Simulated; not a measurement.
# BeSe+ (quartet): correlated methods under varied settings at distance Se1–Be2 = 3.704 Å, part 2 of 2

Gaussian basis; the settings change from run to run. Earlier steps stand in the parts before.

## Step 8: CCSD(T) on ROHF/cc-pVDZ

The input, in.yaml:

```yaml
crystal:
  periodic: [false, false, false]
  atoms:
    - {symbol: Se, position_ang: [0.000000, 0.000000, 0.000000]}
    - {symbol: Be, position_ang: [0.000000, 0.000000, 3.704000]}
basis:
  gaussian: {orbitals: cc-pVDZ}
total_charge: 1
magnetization: {spin_polarized: false, initial_magnetization: 3}
correlation: {method: ccsd_t, electrons: outside_noble_gas}
accuracy: high
```

On the command line:

```bash
$ dft run in.yaml --threads 1 --pin off --events-out ev --progress --plain --max-ram 2393MiB
```

What it wrote:

```text
Functional definition: HF
  name "HF"
  cite "Fock, Z. Phys. 61, 126 (1930) doi:10.1007/BF01340294"
  parent pbe
  exchange = exact_x
  correlation = 0
721 factors; integrals over basis functions are off by at most 4.6e-9 eV
mean field evaluation 1: about -65690.1460 eV, gradient 9.3e0 eV
mean field evaluation 2: about -65690.1577 eV, gradient 9.3e0 eV
mean field evaluation 4: about -65690.6805 eV, gradient 1.2e0 eV
mean field evaluation 8: about -65690.7164 eV, gradient 5.0e-1 eV
mean field evaluation 16: about -65690.7270 eV, gradient 1.5e-6 eV
mean field evaluation 32: about -65690.1611 eV, gradient 3.4e-3 eV
mean field evaluation 64: about -65690.6784 eV, gradient 7.5e-1 eV
mean field evaluation 96: about -65690.1472 eV, gradient 1.1e0 eV
mean field evaluation 128: about -65690.1610 eV, gradient 5.8e-2 eV
mean field evaluation 160: about -65686.9907 eV, gradient 5.1e0 eV
mean field evaluation 192: about -65690.1611 eV, gradient 7.3e-3 eV
mean field -65690.72700307 eV, -2414.0896905888 hartree, gradient 2.1e-8 eV, S^2 3.750000; 9 other end points of the search recorded, 0 dependent functions left out
mean field evaluation 224: about -65690.8761 eV, gradient 1.1e-2 eV
mean field evaluation 256: about -65690.3047 eV, gradient 5.9e-1 eV
determinant -65690.72700307 eV, -2414.0896905888 hartree, with singles and doubles -65693.51183476 eV, -2414.1920312660 hartree
determinant -65690.16113871 eV, -2414.0688954573 hartree, with singles and doubles -65692.66453936 eV, -2414.1608937340 hartree
15 core orbitals not correlated: weight in the atoms' cores, before any rotation towards them, 1.000 or more for the frozen orbitals, at most 0.000 for the correlated occupied ones
reference -65690.72700307 eV, -2414.0896905888 hartree; 5, 2 occupied and 21, 24 virtual orbitals, 721 factors
second order -2.12082619 eV of doubles, -0.07907498 eV of singles
cycle   1  -2.78434801 eV  change   -1.3e-2 eV  update   2.3e-2
cycle   2  -2.78907041 eV  change   -4.7e-3 eV  update   1.0e-2
cycle   3  -2.79326424 eV  change   -4.2e-3 eV  update   7.5e-3
cycle   4  -2.80069273 eV  change   -7.4e-3 eV  update   5.3e-3
cycle   5  -2.80903646 eV  change   -8.3e-3 eV  update   4.0e-3
cycle   6  -2.81299107 eV  change   -4.0e-3 eV  update   1.7e-3
cycle   7  -2.81415362 eV  change   -1.2e-3 eV  update   6.2e-4
cycle   8  -2.81451324 eV  change   -3.6e-4 eV  update   2.1e-4
cycle   9  -2.81451844 eV  change   -5.2e-6 eV  update   1.0e-4
cycle  10  -2.81451709 eV  change    1.3e-6 eV  update   5.9e-5
cycle  11  -2.81453703 eV  change   -2.0e-5 eV  update   3.1e-5
cycle  12  -2.81452354 eV  change    1.3e-5 eV  update   1.1e-5
cycle  13  -2.81452490 eV  change   -1.4e-6 eV  update   4.3e-6
cycle  14  -2.81452508 eV  change   -1.8e-7 eV  update   1.7e-6
cycle  15  -2.81452547 eV  change   -3.9e-7 eV  update   8.2e-7
cycle  16  -2.81452587 eV  change   -4.0e-7 eV  update   4.1e-7
cycle  17  -2.81452600 eV  change   -1.4e-7 eV  update   2.1e-7
cycle  18  -2.81452601 eV  change   -3.7e-9 eV  update   1.1e-7
cycle  19  -2.81452599 eV  change    1.3e-8 eV  update   5.2e-8
cycle  20  -2.81452589 eV  change    1.1e-7 eV  update   1.4e-7
cycle  21  -2.81452573 eV  change    1.6e-7 eV  update   9.0e-8
cycle  22  -2.81452559 eV  change    1.4e-7 eV  update   5.7e-8
cycle  23  -2.81452554 eV  change    5.0e-8 eV  update   2.0e-8
cycle  24  -2.81452554 eV  change  -6.3e-10 eV  update   5.1e-9
cycle  25  -2.81452554 eV  change    1.6e-9 eV  update   2.1e-9
cycle  26  -2.81452554 eV  change   8.2e-10 eV  update  7.1e-10
cycle  27  -2.81452554 eV  change   1.9e-10 eV  update  3.4e-10
perturbative correction -0.08571386 eV, -0.0031499263 hartree
Total energy: -65693.62724247 eV, -2414.1962724208 hartree
```

It took 3.1 s on 1 thread of AMD EPYC 7B13, shared host.

From the report: correlation -2.9002 eV; T1 0.099; largest double amplitude 0.08.

## Step 9: MP2 on UHF/cc-pVDZ

The input, in.yaml:

```yaml
crystal:
  periodic: [false, false, false]
  atoms:
    - {symbol: Se, position_ang: [0.000000, 0.000000, 0.000000]}
    - {symbol: Be, position_ang: [0.000000, 0.000000, 3.704000]}
basis:
  gaussian: {orbitals: cc-pVDZ}
total_charge: 1
magnetization: {spin_polarized: true, initial_magnetization: 3}
correlation: {method: mp2, electrons: outside_noble_gas}
```

The command is unchanged.

What it wrote:

```text
Functional definition: HF
  name "HF"
  cite "Fock, Z. Phys. 61, 126 (1930) doi:10.1007/BF01340294"
  parent pbe
  exchange = exact_x
  correlation = 0
456 factors; integrals over basis functions are off by at most 3.4e-4 eV
mean field evaluation 1: about -65690.2505 eV, gradient 8.1e0 eV
mean field evaluation 2: about -65690.2579 eV, gradient 8.1e0 eV
mean field evaluation 4: about -65690.8402 eV, gradient 8.6e-1 eV
mean field evaluation 8: about -65690.8734 eV, gradient 1.9e-1 eV
mean field evaluation 16: about -65689.4588 eV, gradient 6.0e0 eV
mean field evaluation 32: about -65690.8760 eV, gradient 7.3e-2 eV
mean field evaluation 64: about -65690.2541 eV, gradient 4.1e-1 eV
mean field -65690.87606704 eV, -2414.0951685888 hartree, gradient 3.0e-6 eV, S^2 3.787931; 11 other end points of the search recorded, 0 dependent functions left out
15 core orbitals not correlated: weight in the atoms' cores, before any rotation towards them, 1.000 or more for the frozen orbitals, at most 0.000 for the correlated occupied ones
reference -65690.87606704 eV, -2414.0951685888 hartree; 5, 2 occupied and 21, 24 virtual orbitals, 456 factors
second order -2.10416185 eV of doubles, -0.00000000 eV of singles
Total energy: -65692.98022889 eV, -2414.1724951104 hartree
```

Wall time 1.2 s (1 thread of AMD EPYC 7B13, shared host).

From the report: ⟨S²⟩ of the determinant 3.788 (pure quartet: 3.75).

## Step 10: MP2 on UHF/STO-3G

The input, in.yaml:

```yaml
crystal:
  periodic: [false, false, false]
  atoms:
    - {symbol: Se, position_ang: [0.000000, 0.000000, 0.000000]}
    - {symbol: Be, position_ang: [0.000000, 0.000000, 3.704000]}
basis:
  gaussian: {orbitals: STO-3G, point_charges: [{charge: 0.50, position_ang: [3.579, -0.790, 0.461]}]}
total_charge: 1
magnetization: {spin_polarized: true, initial_magnetization: 3}
correlation: {method: mp2, electrons: valence}
```

Launched as before.

What it wrote:

```text
Functional definition: HF
  name "HF"
  cite "Fock, Z. Phys. 61, 126 (1930) doi:10.1007/BF01340294"
  parent pbe
  exchange = exact_x
  correlation = 0
232 factors; integrals over basis functions are off by at most 5.4e-5 eV
mean field evaluation 1: about -64969.8366 eV, gradient 2.1e0 eV
mean field evaluation 2: about -64969.8397 eV, gradient 2.1e0 eV
mean field evaluation 4: about -64970.0444 eV, gradient 7.8e-1 eV
mean field evaluation 8: about -64970.1393 eV, gradient 5.2e-3 eV
mean field evaluation 16: about -64970.1364 eV, gradient 2.0e-1 eV
mean field evaluation 32: about -64970.1381 eV, gradient 2.3e-1 eV
mean field -64970.13934958 eV, -2387.6085827549 hartree, gradient 8.4e-6 eV, S^2 3.859519; 10 other end points of the search recorded, 0 dependent functions left out
9 core orbitals not correlated: weight in the atoms' cores, before any rotation towards them, 1.000 or more for the frozen orbitals, at most 0.000 for the correlated occupied ones
reference -64970.13934958 eV, -2387.6085827549 hartree; 11, 8 occupied and 3, 6 virtual orbitals, 232 factors
second order -0.29223302 eV of doubles, -0.00000000 eV of singles
Total energy: -64970.43158260 eV, -2387.6193221203 hartree
```

Run time: 0.33 s. Hardware: 1 thread of AMD EPYC 7B13, shared host.

From the report: ⟨S²⟩ of the determinant 3.860 (pure quartet: 3.75).

## Step 11: All runs side by side

Where basis and cores are those of an earlier FCI/cc-pVDZ run (-65693.6538 eV), and the records show the same count of frozen orbitals and kind of state, the miss against it is given; a blank cell means that this couldn't be shown. † marks a result that the program doubts.

```
                                    level         correlated  functions  energy (eV)  from FCI (meV)    time
       BCCD/def2-SVP (on PBE0 orbitals) †  outside noble gas         41  -65685.8168                   3.1 s
                   BCCD(T) on UHF/cc-pVDZ  outside noble gas         41  -65693.6441             9.7  0.87 s
                       MP2 on UHF/cc-pVDZ            valence         41  -65693.3734                   1.6 s
                      BCCD on ROHF/6-31G*  outside noble gas         50  -65686.1676                   3.4 s
                    BCCD on ROHF/STO-3G †                all         23  -64972.8960                     2 s
                  CCSD(T) on UHF/def2-SVP  outside noble gas         41  -65685.9804                   3.4 s
                  CCSD(T) on ROHF/cc-pVDZ  outside noble gas         41  -65693.6272            26.5   3.1 s
                       MP2 on UHF/cc-pVDZ  outside noble gas         41  -65692.9802           673.6   1.2 s
MP2 on UHF/STO-3G (beside a point charge)            valence         23  -64970.4316                  0.33 s
```

## Step 12: Outcome

The summary covers parts 1 to 2.

| quantity | value |
| --- | --- |
| runs | 9 |
| quickest | MP2 on UHF/STO-3G (beside a point charge), 0.33 s |
| slowest | BCCD on ROHF/6-31G*, 3.4 s |

**Reading.** Total energies in different bases, with other cores or another treatment of relativity can't be set against each other. «valence» and «outside noble gas» are the program's key words; the logs give how many orbitals each freezes, and for Ga to Kr the 3d shell needn't follow the word's plain sense. BCCD on ROHF/6-31G* took 10 times as long as MP2 on UHF/STO-3G (beside a point charge); the jobs differ in more than the method. Among the correlated runs with a miss given, it spans +10 to +674 meV.
